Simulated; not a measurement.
# Cs2NaYBr6: a trial structure relaxed, part 2 of 2

Where does Cs2NaYBr6 go from the start given, structure reported for this formula (Fm-3m, No. 225)?

DFT PBE, scalar-relativistic, plane waves, PAW.

**3. The relaxation**

Input file input.yaml:

```yaml
crystal:
  lattice:
    - [0.0, 5.65235, 5.65235]
    - [5.65235, 0.0, 5.65235]
    - [5.65235, 5.65235, 0.0]
  atoms:
    - { symbol: Cs, position: [0.25, 0.25, 0.25] }
    - { symbol: Cs, position: [0.75, 0.75, 0.75] }
    - { symbol: Na, position: [0.5, 0.5, 0.5] }
    - { symbol: "Y", position: [0.0, 0.0, 0.0] }
    - { symbol: Br, position: [0.7554, 0.2446, 0.2446] }
    - { symbol: Br, position: [0.2446, 0.7554, 0.2446] }
    - { symbol: Br, position: [0.2446, 0.7554, 0.7554] }
    - { symbol: Br, position: [0.7554, 0.2446, 0.7554] }
    - { symbol: Br, position: [0.2446, 0.2446, 0.7554] }
    - { symbol: Br, position: [0.7554, 0.7554, 0.2446] }
basis:
  ecutwfc: 420
kpoints:
  mp_grid: { grid: [4, 4, 4] }
hamiltonian:
  xc: pbe
scf:
  occupations: { method: gaussian, width: 0.02 }
output:
  forces: true
  stress: true
  eigenvalues: true
relax:
  adjacent_minimum: "off"
  f_tol: 0.01
  max_steps: 80
  cell: { stress_tol: 0.05 }
```

Launch:

```bash
dft run input.yaml --threads 1 --pin off --max-ram 2560MiB --backend cpu --events-out ev --progress --plain --runs-dir out
```

Standard output:

```text
Warning: RAYON_NUM_THREADS=1 ignored (pool sized by the plan → 1); use --threads N
Engine: dft, aarch64-unknown-linux-gnu
Pseudopotentials: kind: paw
Pseudopotential: Cs, paw, valence charge 9, recommended cutoff 420 eV (normal), Cs.paw
Pseudopotential: Na, paw, valence charge 9, recommended cutoff 420 eV (normal), Na.paw
Pseudopotential: Y, paw, valence charge 11, recommended cutoff 420 eV (normal), Y.paw
Pseudopotential: Br, paw, valence charge 7, recommended cutoff 420 eV (normal), Br.paw
Functional definition: PBE
  parameter kappa = 0.804
  parameter beta = 0.06672455060314922
  exchange = pbe_x(kappa = kappa, mu = beta*pi^2/3)
  correlation = pbe_c(beta = beta)
Crystal: 10 atoms, lattice volume = 361.175 Å³
Basis set: ecut = 420 eV, 7119 PW (Γ), exchange–correlation on 108×108×108 points (8 copies of the dense FFT grid, shifted against one another)
Bands: 50, of which v1, the nominal top of the filled ones, is band 40 counted from 1 (39 counted from 0)
Symmetry: 48 space group operations
Space group: Fm-3m (ITA 225), of the structure as read, at distance tolerance 7.1e-5 Å
k-points: 8 of 64
Non-local potential: Cs, projectors of the file, l = 0: 3, l = 1: 2, l = 2: 2, l = 3: 2
Non-local potential: Na, projectors of the file, l = 0: 3, l = 1: 2, l = 2: 1
Non-local potential: Y, projectors of the file, l = 0: 3, l = 1: 2, l = 2: 2, l = 3: 1
Non-local potential: Br, projectors of the file, l = 0: 2, l = 1: 2, l = 2: 2
PAW form: soft (Blöchl's): semilocal exchange-correlation on the pseudo side does not see the compensation charge
PAW one-centre angular grid: Cs, 194 points (default); XC on 64 Gauss nodes
PAW one-centre angular grid: Na, 110 points (default); XC on 64 Gauss nodes
PAW one-centre angular grid: Y, 590 points (default); XC on 64 Gauss nodes
PAW one-centre angular grid: Br, 110 points (default); XC on 64 Gauss nodes
Initial density: superposition of atomic densities (neutral atoms: chi_scale 0, normalization atom), corrected by the library's trained network
Initial wavefunctions: pseudopotential atomic-orbital guess
Functional: x = pbe(κ = 0.804, μ = 0.2195149727645171), c = pbe(β = 0.06672455060314922)
SCF iter   1: F=—  HF=-33394.266285 eV  |F-HF|=—  |Δ(HF+E_count)|=         —  Δρ=2.65e-4  dr2=1.64e-4  ethr=1.77e-3  ⟨swp⟩=11.4  Hψ=2232  notcnv=0  defer=2
preconditioner: auto → Resta (q_TF=auto, 2.122 Å⁻¹)  ε∞=3.1  [insulator: Δε(μ)=4.249 eV  Ē_g=10.380 eV  σ=0.020 eV  W_gap=1.00  n_scr=58 (ndim 8)  ℏωp=15.1 eV  f_vac=0.028  D(μ)=0.00/eV (n_scr^D=0)  ε∞_Penn≈3.1]
SCF iter   2: F=—  HF=-33394.269649 eV  |F-HF|=—  |Δ(HF+E_count)|=   3.36e-3  Δρ=1.92e-4  dr2=2.50e-4  ethr=2.05e-7  ⟨swp⟩=3.8  Hψ=1108  notcnv=0  defer=36
SCF iter   3: F=—  HF=-33394.269703 eV  |F-HF|=—  |Δ(HF+E_count)|=   5.45e-5  Δρ=1.20e-4  dr2=6.85e-5  ethr=2.05e-7  ⟨swp⟩=2.0  Hψ=423  notcnv=0  defer=36
SCF iter   4: F=—  HF=-33394.269759 eV  |F-HF|=—  |Δ(HF+E_count)|=   5.63e-5  Δρ=3.72e-5  dr2=1.00e-5  ethr=8.57e-8  ⟨swp⟩=2.0  Hψ=635  notcnv=0  defer=36
SCF iter   5: F=—  HF=-33394.269758 eV  |F-HF|=—  |Δ(HF+E_count)|=   1.03e-6  Δρ=1.72e-5  dr2=2.43e-6  ethr=1.25e-8  ⟨swp⟩=2.0  Hψ=410  notcnv=0  defer=36
SCF iter   6: F=—  HF=-33394.269758 eV  |F-HF|=—  |Δ(HF+E_count)|=   4.28e-7  Δρ=8.05e-6  dr2=4.93e-7  ethr=3.04e-9  ⟨swp⟩=2.0  Hψ=422  notcnv=0  defer=36
SCF iter   7: F=-33394.269758 eV  HF=-33394.269758 eV  |F-HF|=5.29e-8  |Δ(HF+E_count)|=   1.10e-7  Δρ=2.86e-6  dr2=6.66e-8  ethr=1.25e-10  ⟨swp⟩=12.0  Hψ=2107  notcnv=0
SCF 1 converged in 7 iterations: F = -33394.269758 eV  dr2 = 6.66e-8
relax step   1: F+E_penalty+E_count = -33394.26975775 eV  Δ(F+E_penalty+E_count) = +0.000e0 eV  max|allowed force component| = 9.313e-2 eV/Å  Δτ_max = 0.0000 Å  P = +0.999 GPa  Ω = 361.175 Å³  (7 SCF iters, dr2 threshold 1.00e-7 eV, accepted)
Crystal: 10 atoms, lattice volume = 370.844 Å³
Basis set: ecut = 420 eV, 7343 PW (Γ), exchange–correlation on 108×108×108 points (8 copies of the dense FFT grid, shifted against one another)
Initial density: handed on by an earlier stage of this run
Initial wavefunctions: those handed on with the density
iter 1 solved again at ethr=1.73e-5 eV; its pass at ethr=3.10e-3 eV (dr2=1.38e-2 eV) is discarded
SCF iter   1: F=—  HF=-33394.310219 eV  |F-HF|=—  |Δ(HF+E_count)|=         —  Δρ=1.02e-3  dr2=1.37e-2  ethr=1.73e-5  ⟨swp⟩=3.5  Hψ=2335  notcnv=0
preconditioner: auto → Resta (q_TF=auto, 2.113 Å⁻¹)  ε∞=3.1  [insulator: Δε(μ)=4.282 eV  Ē_g=10.314 eV  σ=0.020 eV  W_gap=1.00  n_scr=58 (ndim 8)  ℏωp=14.9 eV  f_vac=0.031  D(μ)=0.00/eV (n_scr^D=0)  ε∞_Penn≈3.1]
SCF iter   2: F=—  HF=-33394.306377 eV  |F-HF|=—  |Δ(HF+E_count)|=   3.84e-3  Δρ=3.99e-4  dr2=1.23e-3  ethr=1.72e-5  ⟨swp⟩=3.0  Hψ=637  notcnv=0
SCF iter   3: F=—  HF=-33394.306003 eV  |F-HF|=—  |Δ(HF+E_count)|=   3.74e-4  Δρ=1.75e-4  dr2=2.03e-4  ethr=1.53e-6  ⟨swp⟩=2.2  Hψ=604  notcnv=0
SCF iter   4: F=—  HF=-33394.305943 eV  |F-HF|=—  |Δ(HF+E_count)|=   6.05e-5  Δρ=3.35e-5  dr2=6.05e-6  ethr=2.54e-7  ⟨swp⟩=2.8  Hψ=722  notcnv=0
SCF iter   5: F=-33394.305948 eV  HF=-33394.305947 eV  |F-HF|=6.63e-7  |Δ(HF+E_count)|=   4.23e-6  Δρ=1.06e-5  dr2=4.54e-7  ethr=1.25e-9  ⟨swp⟩=9.6  Hψ=1970  notcnv=0
the search or the solves at the SCF's close seem to have found levels that the self-consistency loop had missed (the run counts 1). By its estimate they hold under 1e-12 electrons; where the run keeps them, the occupations were computed again with them
SCF 2 converged in 5 iterations: F = -33394.305948 eV  dr2 = 4.54e-7
relax step   2: F+E_penalty+E_count = -33394.30594792 eV  Δ(F+E_penalty+E_count) = -3.619e-2 eV  max|allowed force component| = 1.110e-1 eV/Å  Δτ_max = 0.0095 Å  P = +0.253 GPa  Ω = 370.844 Å³  energy of the carried Pulay correction = -3.532e-4 eV  (5 SCF iters, dr2 threshold 1.00e-6 eV, accepted)
Crystal: 10 atoms, lattice volume = 380.860 Å³
Basis set: ecut = 420 eV, 7391 PW (Γ), exchange–correlation on 108×108×108 points (8 copies of the dense FFT grid, shifted against one another)
iter 1 solved again at ethr=4.84e-6 eV; its pass at ethr=3.10e-3 eV (dr2=3.88e-3 eV) is discarded
SCF iter   1: F=—  HF=-33394.322307 eV  |F-HF|=—  |Δ(HF+E_count)|=         —  Δρ=8.21e-4  dr2=3.78e-3  ethr=4.84e-6  ⟨swp⟩=3.2  Hψ=2368  notcnv=0
preconditioner: auto → Resta (q_TF=auto, 2.104 Å⁻¹)  ε∞=3.1  [insulator: Δε(μ)=4.266 eV  Ē_g=10.257 eV  σ=0.020 eV  W_gap=1.00  n_scr=58 (ndim 8)  ℏωp=14.7 eV  f_vac=0.039  D(μ)=0.00/eV (n_scr^D=0)  ε∞_Penn≈3.1]
SCF iter   2: F=—  HF=-33394.321276 eV  |F-HF|=—  |Δ(HF+E_count)|=   1.03e-3  Δρ=3.96e-4  dr2=8.36e-4  ethr=4.72e-6  ⟨swp⟩=2.1  Hψ=630  notcnv=0
SCF iter   3: F=—  HF=-33394.321041 eV  |F-HF|=—  |Δ(HF+E_count)|=   2.35e-4  Δρ=1.32e-4  dr2=1.19e-4  ethr=1.05e-6  ⟨swp⟩=3.0  Hψ=725  notcnv=0
SCF iter   4: F=—  HF=-33394.321001 eV  |F-HF|=—  |Δ(HF+E_count)|=   3.94e-5  Δρ=2.63e-5  dr2=3.36e-6  ethr=1.49e-7  ⟨swp⟩=2.0  Hψ=527  notcnv=0
SCF iter   5: F=-33394.321004 eV  HF=-33394.321004 eV  |F-HF|=1.39e-7  |Δ(HF+E_count)|=   2.97e-6  Δρ=6.31e-6  dr2=1.56e-7  ethr=9.63e-10  ⟨swp⟩=10.5  Hψ=2124  notcnv=0
SCF 3 converged in 5 iterations: F = -33394.321004 eV  dr2 = 1.56e-7
relax step   3: F+E_penalty+E_count = -33394.32100446 eV  Δ(F+E_penalty+E_count) = -1.506e-2 eV  max|allowed force component| = 2.405e-2 eV/Å  Δτ_max = 0.0294 Å  P = +0.011 GPa  Ω = 380.860 Å³  energy of the carried Pulay correction = -7.093e-4 eV  (5 SCF iters, dr2 threshold 7.70e-7 eV, accepted)
Crystal: 10 atoms, lattice volume = 380.335 Å³
iter 1 solved again at ethr=4.05e-8 eV; its pass at ethr=3.10e-3 eV (dr2=3.24e-5 eV) is discarded
SCF iter   1: F=—  HF=-33394.321217 eV  |F-HF|=—  |Δ(HF+E_count)|=         —  Δρ=7.89e-5  dr2=2.81e-5  ethr=4.05e-8  ⟨swp⟩=3.0  Hψ=2093  notcnv=0
preconditioner: auto → Resta (q_TF=auto, 2.104 Å⁻¹)  ε∞=3.1  [insulator: Δε(μ)=4.242 eV  Ē_g=10.247 eV  σ=0.020 eV  W_gap=1.00  n_scr=58 (ndim 8)  ℏωp=14.7 eV  f_vac=0.035  D(μ)=0.00/eV (n_scr^D=0)  ε∞_Penn≈3.1]
SCF iter   2: F=—  HF=-33394.321272 eV  |F-HF|=—  |Δ(HF+E_count)|=   5.51e-5  Δρ=4.02e-5  dr2=7.46e-6  ethr=3.51e-8  ⟨swp⟩=2.1  Hψ=677  notcnv=0
SCF iter   3: F=—  HF=-33394.321269 eV  |F-HF|=—  |Δ(HF+E_count)|=   2.29e-6  Δρ=5.87e-6  dr2=2.22e-7  ethr=9.33e-9  ⟨swp⟩=2.2  Hψ=586  notcnv=0
SCF iter   4: F=-33394.321269 eV  HF=-33394.321269 eV  |F-HF|=7.47e-9  |Δ(HF+E_count)|=   3.78e-8  Δρ=1.92e-6  dr2=2.47e-8  ethr=4.52e-11  ⟨swp⟩=7.9  Hψ=1962  notcnv=0
SCF 4 converged in 4 iterations: F = -33394.321269 eV  dr2 = 2.47e-8
relax step   4: F+E_penalty+E_count = -33394.32126928 eV  Δ(F+E_penalty+E_count) = -2.648e-4 eV  max|allowed force component| = 8.694e-4 eV/Å  Δτ_max = 0.0035 Å  P = -0.001 GPa  Ω = 380.335 Å³  energy of the carried Pulay correction = -6.909e-4 eV  (4 SCF iters, dr2 threshold 3.61e-8 eV, accepted)
Basis set: ecut = 420 eV, 7391 PW (Γ), exchange–correlation on 120×120×120 points (8 copies of the dense FFT grid, shifted against one another)
Initial wavefunctions: pseudopotential atomic-orbital guess (no wavefunctions were taken with the density)
iter 1 solved again at ethr=3.07e-7 eV; its pass at ethr=3.10e-3 eV (dr2=2.46e-4 eV) is discarded
SCF iter   1: F=—  HF=-33394.318548 eV  |F-HF|=—  |Δ(HF+E_count)|=         —  Δρ=1.38e-4  dr2=1.74e-6  ethr=3.07e-7  ⟨swp⟩=4.1  Hψ=3377  notcnv=0
preconditioner: auto → Resta (q_TF=auto, 2.104 Å⁻¹)  ε∞=3.1  [insulator: Δε(μ)=4.239 eV  Ē_g=10.246 eV  σ=0.020 eV  W_gap=1.00  n_scr=58 (ndim 8)  ℏωp=14.7 eV  f_vac=0.034  D(μ)=0.00/eV (n_scr^D=0)  ε∞_Penn≈3.1]
SCF iter   2: F=—  HF=-33394.320976 eV  |F-HF|=—  |Δ(HF+E_count)|=   2.43e-3  Δρ=6.93e-5  dr2=4.39e-7  ethr=2.18e-9  ⟨swp⟩=2.4  Hψ=722  notcnv=0
SCF iter   3: F=—  HF=-33394.321828 eV  |F-HF|=—  |Δ(HF+E_count)|=   8.52e-4  Δρ=3.00e-6  dr2=1.83e-8  ethr=5.49e-10  ⟨swp⟩=2.0  Hψ=720  notcnv=0
SCF iter   4: F=—  HF=-33394.321829 eV  |F-HF|=—  |Δ(HF+E_count)|=   1.09e-6  Δρ=6.80e-7  dr2=3.50e-9  ethr=2.28e-11  ⟨swp⟩=2.0  Hψ=689  notcnv=0
SCF iter   5: F=—  HF=-33394.321829 eV  |F-HF|=—  |Δ(HF+E_count)|=   3.66e-9  Δρ=1.67e-7  dr2=2.33e-10  ethr=4.38e-12  ⟨swp⟩=2.2  Hψ=609  notcnv=0
SCF iter   6: F=-33394.321829 eV  HF=-33394.321829 eV  |F-HF|=7.28e-12  |Δ(HF+E_count)|=  1.46e-10  Δρ=8.38e-8  dr2=6.70e-11  ethr=1.00e-12  ⟨swp⟩=7.4  Hψ=1685  notcnv=0
SCF 5 converged in 6 iterations: F = -33394.321829 eV  dr2 = 6.70e-11
relax step   5: F+E_penalty+E_count = -33394.32182909 eV  Δ(F+E_penalty+E_count) = -5.598e-4 eV  max|allowed force component| = 8.305e-4 eV/Å  Δτ_max = 0.0000 Å  P = -0.003 GPa  Ω = 380.335 Å³  stress off target by 2.74e-3 GPa  SCF on the basis re-selected at this cell (its energy is not comparable with the rows above)  (6 SCF iters)
basis re-selected at this cell: Δ(F+E_penalty+E_count) = -5.598e-4 eV, ΔP = -0.002 GPa vs the last step (what re-selecting the basis moved, of the pressure what is left beyond the Pulay correction that the steps carried, after the strain that the cell walked since its last selection, with what the two solves' SCF thresholds leave and, on support functions, any second-order correction that the steps lacked; it is no measure of the basis error at this ecutwfc). The dense FFT grid was sized anew with the basis: this SCF ran on 60×60×60 points, the steps before it on 54×54×54, so part of this shift can come from that change (see relax.cell in the input reference). This SCF's stress stands 2.74e-3 GPa from its target on what of the cell is left free (relax.cell.stress_tol is 5.00e-2 GPa) and its largest allowed force component is 8.30e-4 eV/Å (relax.f_tol is 1.00e-2 eV/Å): within both
SCF converged after 6 iterations
Free energy (F): -33394.321829 eV
Harris-Foulkes:  -33394.321829 eV  (|F-HF|=7.28e-12)
Internal energy: -33394.321829 eV  (E = F + TS)
E sigma→0 (E₀):  -33394.321829 eV
Fermi energy:    4.026725 eV
--- Per-component energies (eV) ---
  E_band       = -639.015845
  E_kinetic    = 1511.057105
  E_local      = -4409.247401  (includes V_loc(G=0)·N_el)
  E_nonlocal   = 646.210546
  E_hartree    = 1471.822612
  E_xc         = -2151.041450
  E_vxc        = -1127.100603  (∫ρ·V_xc dr)
  E_paw        = -26701.244134  (= ΣΔE_a)
  E_vpaw       = -203.580880  (= ΣTr[D̂ρ^β])
  E_aug_tail   = -0.000025  (compensation charges beyond the density's cutoff)
  E_ewald      = -3761.879081
  E_smearing   = -0.000000  (= −TS)
  E_closure    = 0.000000  (closes the sum)
  Σ components = -33394.321829   (vs F -33394.321829, Δ=0.00e0)
--- Forces (eV/Å), atoms counted from 1 ---
  atom   1  Cs     0.00000000     0.00000000     0.00000000
  atom   2  Cs    -0.00000000    -0.00000000    -0.00000000
  atom   3  Na     0.00000000    -0.00000000    -0.00000000
  atom   4  Y     -0.00000000    -0.00000000     0.00000000
  atom   5  Br     0.00083049     0.00000000     0.00000000
  atom   6  Br     0.00000000     0.00083049     0.00000000
  atom   7  Br    -0.00083049    -0.00000000    -0.00000000
  atom   8  Br     0.00000000    -0.00083049     0.00000000
  atom   9  Br     0.00000000     0.00000000     0.00083049
  atom  10  Br    -0.00000000    -0.00000000    -0.00083049
  max |Σ_I F_I| component: 3.11e-18 eV/Å
--- Stress (GPa, compression-positive) ---
       -0.002737      -0.000000      -0.000000
       -0.000000      -0.002737      -0.000000
       -0.000000      -0.000000      -0.002737
  P = ⅓ Tr σ = -0.0027 GPa (-0.027 kbar)
--- Band table (eV; the first three rows and the last of 8) ---
  k-point 0: bands = ["-48.1630", "-39.4335", "-20.0813", "-20.0813", "-20.0813", "-19.4423", "-19.4423", "-19.4423", "-17.8187", "-17.8146", "-11.1001", "-10.7936", "-10.7936", "-10.7756", "-10.7756", "-10.7756", "-4.6798", "-4.6798", "-4.6798", "-4.6296", "-4.6296", "-4.6296", "-0.9177", "0.2395", "0.2395", "0.2395", "0.3717", "0.3717", "0.3717", "0.4399", "0.4399", "1.3541", "1.3541", "1.3541", "1.6543", "1.6543", "1.6543", "1.9070", "1.9070", "1.9070", "6.1464", "6.1464", "6.1464", "6.3108", "7.6337", "7.6337", "7.9087", "7.9087", "7.9087", "8.0431"]
  k-point 1: bands = ["-48.1630", "-39.4335", "-20.0813", "-20.0813", "-20.0813", "-19.4423", "-19.4423", "-19.4423", "-17.8180", "-17.8151", "-11.0688", "-10.8158", "-10.8158", "-10.8156", "-10.7540", "-10.7540", "-4.6659", "-4.6659", "-4.6479", "-4.6302", "-4.6302", "-4.6139", "-0.7478", "0.0952", "0.1755", "0.1755", "0.3612", "0.4464", "0.4464", "0.5673", "0.5673", "1.2106", "1.2106", "1.2728", "1.4218", "1.6177", "1.6177", "1.7673", "1.7673", "1.8239", "6.2058", "6.2668", "6.2668", "6.8804", "7.9672", "7.9672", "8.0160", "8.0160", "8.0244", "8.4307"]
  k-point 2: bands = ["-48.1630", "-39.4335", "-20.0813", "-20.0813", "-20.0813", "-19.4424", "-19.4423", "-19.4423", "-17.8165", "-17.8164", "-11.0227", "-10.8703", "-10.8280", "-10.8280", "-10.7424", "-10.7424", "-4.6427", "-4.6427", "-4.6401", "-4.6401", "-4.6077", "-4.6059", "-0.4897", "-0.1031", "0.1392", "0.1392", "0.4268", "0.5848", "0.5848", "0.6497", "0.6497", "0.8136", "1.0347", "1.0347", "1.5459", "1.6021", "1.6021", "1.6027", "1.6027", "1.6846", "6.2545", "6.3684", "6.3684", "7.7918", "7.8527", "8.0144", "8.0144", "8.5549", "8.5549", "8.7498"]
  k-point 7: bands = ["-48.1630", "-39.4335", "-20.0813", "-20.0813", "-20.0813", "-19.4423", "-19.4423", "-19.4423", "-17.8164", "-17.8164", "-11.0040", "-10.9065", "-10.8135", "-10.7803", "-10.7803", "-10.7553", "-4.6289", "-4.6289", "-4.6289", "-4.6263", "-4.6089", "-4.6073", "-0.3372", "-0.2829", "0.2630", "0.3364", "0.3364", "0.4799", "0.4799", "0.5892", "0.7289", "1.0911", "1.0911", "1.2495", "1.2934", "1.2934", "1.2957", "1.3802", "1.6801", "1.6801", "6.3828", "6.3828", "6.5966", "7.2017", "8.0733", "8.6256", "8.6256", "8.7005", "9.0386", "9.0422"]
--- Relaxed structure (4 steps of the walk, 4 accepted, 1 SCFs on fresh bases) ---
  F+E_penalty+E_count = -33394.32182909 eV   max|allowed force component| = 8.305e-4 eV/Å   (the final SCF, on the basis selected at the relaxed cell)
  cell:  # Å, volume = 380.3352 Å³
    - [2.5636090540505933e-34, 5.750586719003806, 5.750586719003806]
    - [5.750586719003806, 3.980759400699679e-34, 5.750586719003806]
    - [5.750586719003806, 5.750586719003806, 1.6400728730882678e-34]
  atoms:
    - { symbol: Cs, position: [0.25, 0.25, 0.25] }
    - { symbol: Cs, position: [0.75, 0.75, 0.75] }
    - { symbol: Na, position: [0.5, 0.5, 0.5] }
    - { symbol: Y, position: [7.67257634424969e-20, 6.905318709824855e-20, -6.13806107539975e-20] }
    - { symbol: Br, position: [0.7568480798591778, 0.2431519201408222, 0.2431519201408222] }
    - { symbol: Br, position: [0.2431519201408222, 0.7568480798591778, 0.2431519201408222] }
    - { symbol: Br, position: [0.24315192014082232, 0.7568480798591777, 0.7568480798591777] }
    - { symbol: Br, position: [0.7568480798591777, 0.24315192014082232, 0.7568480798591777] }
    - { symbol: Br, position: [0.2431519201408222, 0.2431519201408222, 0.7568480798591778] }
    - { symbol: Br, position: [0.7568480798591777, 0.7568480798591777, 0.24315192014082232] }
```

It took 60 s on 1 thread of Arm Neoverse V2, shared host; peak memory 0.65 GiB.

Relaxation path:

| step | E - E(step 1) (eV/cell) | largest force component (eV/Å) | pressure (GPa) | volume (Å³) |
| --- | --- | --- | --- | --- |
| 1 | 0.0000 | 0.0931 | 1.00 | 361.17 |
| 2 | -0.0362 | 0.1110 | 0.25 | 370.84 |
| 3 | -0.0512 | 0.0240 | 0.01 | 380.86 |
| 4 | -0.0515 | 0.0009 | 0.00 | 380.34 |
| 5 | -0.0521 | 0.0008 | 0.00 | 380.34 |

Step 1 is the start. Step 5 repeats the geometry before it on a plane-wave basis chosen anew for that cell, so its energy need not be comparable with the rows above.

Lengths and angles in the start's conventional setting:

|  | before | after | change |
| --- | --- | --- | --- |
| a (Å) | 11.305 | 11.501 | +1.7 % |
| b (Å) | 11.305 | 11.501 | +1.7 % |
| c (Å) | 11.305 | 11.501 | +1.7 % |
| volume (Å³/atom) | 36.12 | 38.03 | +5.3 % |
| shortest distance (Å) | 2.765 | 2.797 | +1.1 % |
| space group (0.01 Å) | Fm-3m | Fm-3m | same |

The run keeps the 48 symmetry operations of the start, so it could not have lowered the symmetry.

**4. Variant: hubbard.sites [{species: Y, l: d, u_eff: 6.0}], hubbard.double_counting fll, occupations.width 0.2, ecutwfc left out**

Changes to input.yaml since step 3:

```diff
@@ -16,4 +16,2 @@
     - { symbol: Br, position: [0.7554, 0.7554, 0.2446] }
-basis:
-  ecutwfc: 420
 kpoints:
@@ -22,8 +20,9 @@
   xc: pbe
+  hubbard: { sites: [{ species: "Y", l: d, u_eff: 6.0 }], double_counting: fll }
 scf:
-  occupations: { method: gaussian, width: 0.02 }
+  occupations: { method: gaussian, width: 0.2 }
 output:
   forces: true
+  eigenvalues: true
   stress: true
-  eigenvalues: true
 relax:
```

Launch:

```bash
dft run input.yaml --threads 1 --pin off --max-ram 2560MiB --backend cpu --events-out ev --progress --plain --runs-dir out
```

Standard output (excerpt; [...] marks lines left out):

```text
Warning: RAYON_NUM_THREADS=1 ignored (pool sized by the plan → 1); use --threads N
[...]
Cs: projections on atomic orbitals take those of the free atom [Kr 4d10] 5s2 5p6 6s1, of charge +0.00 (hamiltonian.pseudopotentials.projection_atoms); the dataset's partial waves leave at most 8.5e-6 of an orbital's norm unspanned inside its sphere
Na: projections on atomic orbitals take those of the free atom [He] 2s2 2p6 3s1, of charge +0.00 (hamiltonian.pseudopotentials.projection_atoms); the dataset's partial waves leave at most 1.8e-8 of an orbital's norm unspanned inside its sphere
Y: projections on atomic orbitals take those of the free atom [Ar 3d10] 4s2 4p6 4d1 5s2, of charge +0.00 (hamiltonian.pseudopotentials.projection_atoms); the dataset's partial waves leave at most 3.7e-6 of an orbital's norm unspanned inside its sphere
[...]
  cell:  # Å, volume = 395.8844 Å³
    - [-5.5412170857739545e-34, 5.827909710308893, 5.827909710308893]
    - [5.827909710308893, -5.318294559334772e-34, 5.827909710308893]
    - [5.827909710308893, 5.827909710308893, 1.751534136307858e-34]
  atoms:
    - { symbol: Cs, position: [0.25, 0.25, 0.25] }
    - { symbol: Cs, position: [0.7500000000000001, 0.7500000000000001, 0.7500000000000001] }
    - { symbol: Na, position: [0.5, 0.5, 0.5] }
    - { symbol: Y, position: [1.8030554408986979e-19, 1.1508864516374401e-20, -2.4935873118811764e-19] }
    - { symbol: Br, position: [0.7534808426091035, 0.24651915739089647, 0.24651915739089647] }
    - { symbol: Br, position: [0.24651915739089647, 0.7534808426091035, 0.24651915739089647] }
    - { symbol: Br, position: [0.24651915739089636, 0.7534808426091036, 0.7534808426091035] }
    - { symbol: Br, position: [0.7534808426091036, 0.24651915739089636, 0.7534808426091035] }
    - { symbol: Br, position: [0.2465191573908965, 0.2465191573908965, 0.7534808426091035] }
    - { symbol: Br, position: [0.7534808426091036, 0.7534808426091036, 0.24651915739089636] }
```

Run time: 81 s. Hardware: 1 thread of Arm Neoverse V2, shared host; peak memory 0.74 GiB.

```csv
run,ending,energy change,pressure (GPa),gap (eV),force (eV/Å),cycles,time
step 3,converged,0,0.0,4.24,0.00,-,60 s
variant,converged,+368.8 meV/atom (σ→0) (Hubbard term changed: no physical gain or loss),0.0,4.16,0.00,-,81 s
```

Changing the Hubbard U, double counting of the Hubbard term and smearing moves the energy by +368.8 meV/atom (σ→0 values), and the gap on the mesh goes from 4.24 to 4.16 eV and the final volume goes from 380.34 to 395.88 Å³. The U term adds an energy of its own, so the shift says nothing about which run is better.

**5. Results**

What follows sums up all 2 parts. Changes of volume or cell count from the first structure of part 1.

Formation energies count from the elements, computed with the same settings in runs not shown here.

| quantity | value |
| --- | --- |
| cell (conventional) | a = 11.501 Å, b = 11.501 Å, c = 11.501 Å, α = 90.00°, β = 90.00°, γ = 90.00° |
| space group | Fm-3m (No. 225) |
| volume | 38.03 Å³/atom |
| gap on the mesh | 4.24 eV |
| formation energy from the elements | -1.862 eV/atom |

**Reading.** The space group stayed Fm-3m, and from the first guess the volume went from 36.12 to 38.03 Å³/atom. With -1.86 eV/atom it lies under the elements, which doesn't yet make it stable against other compounds of them.
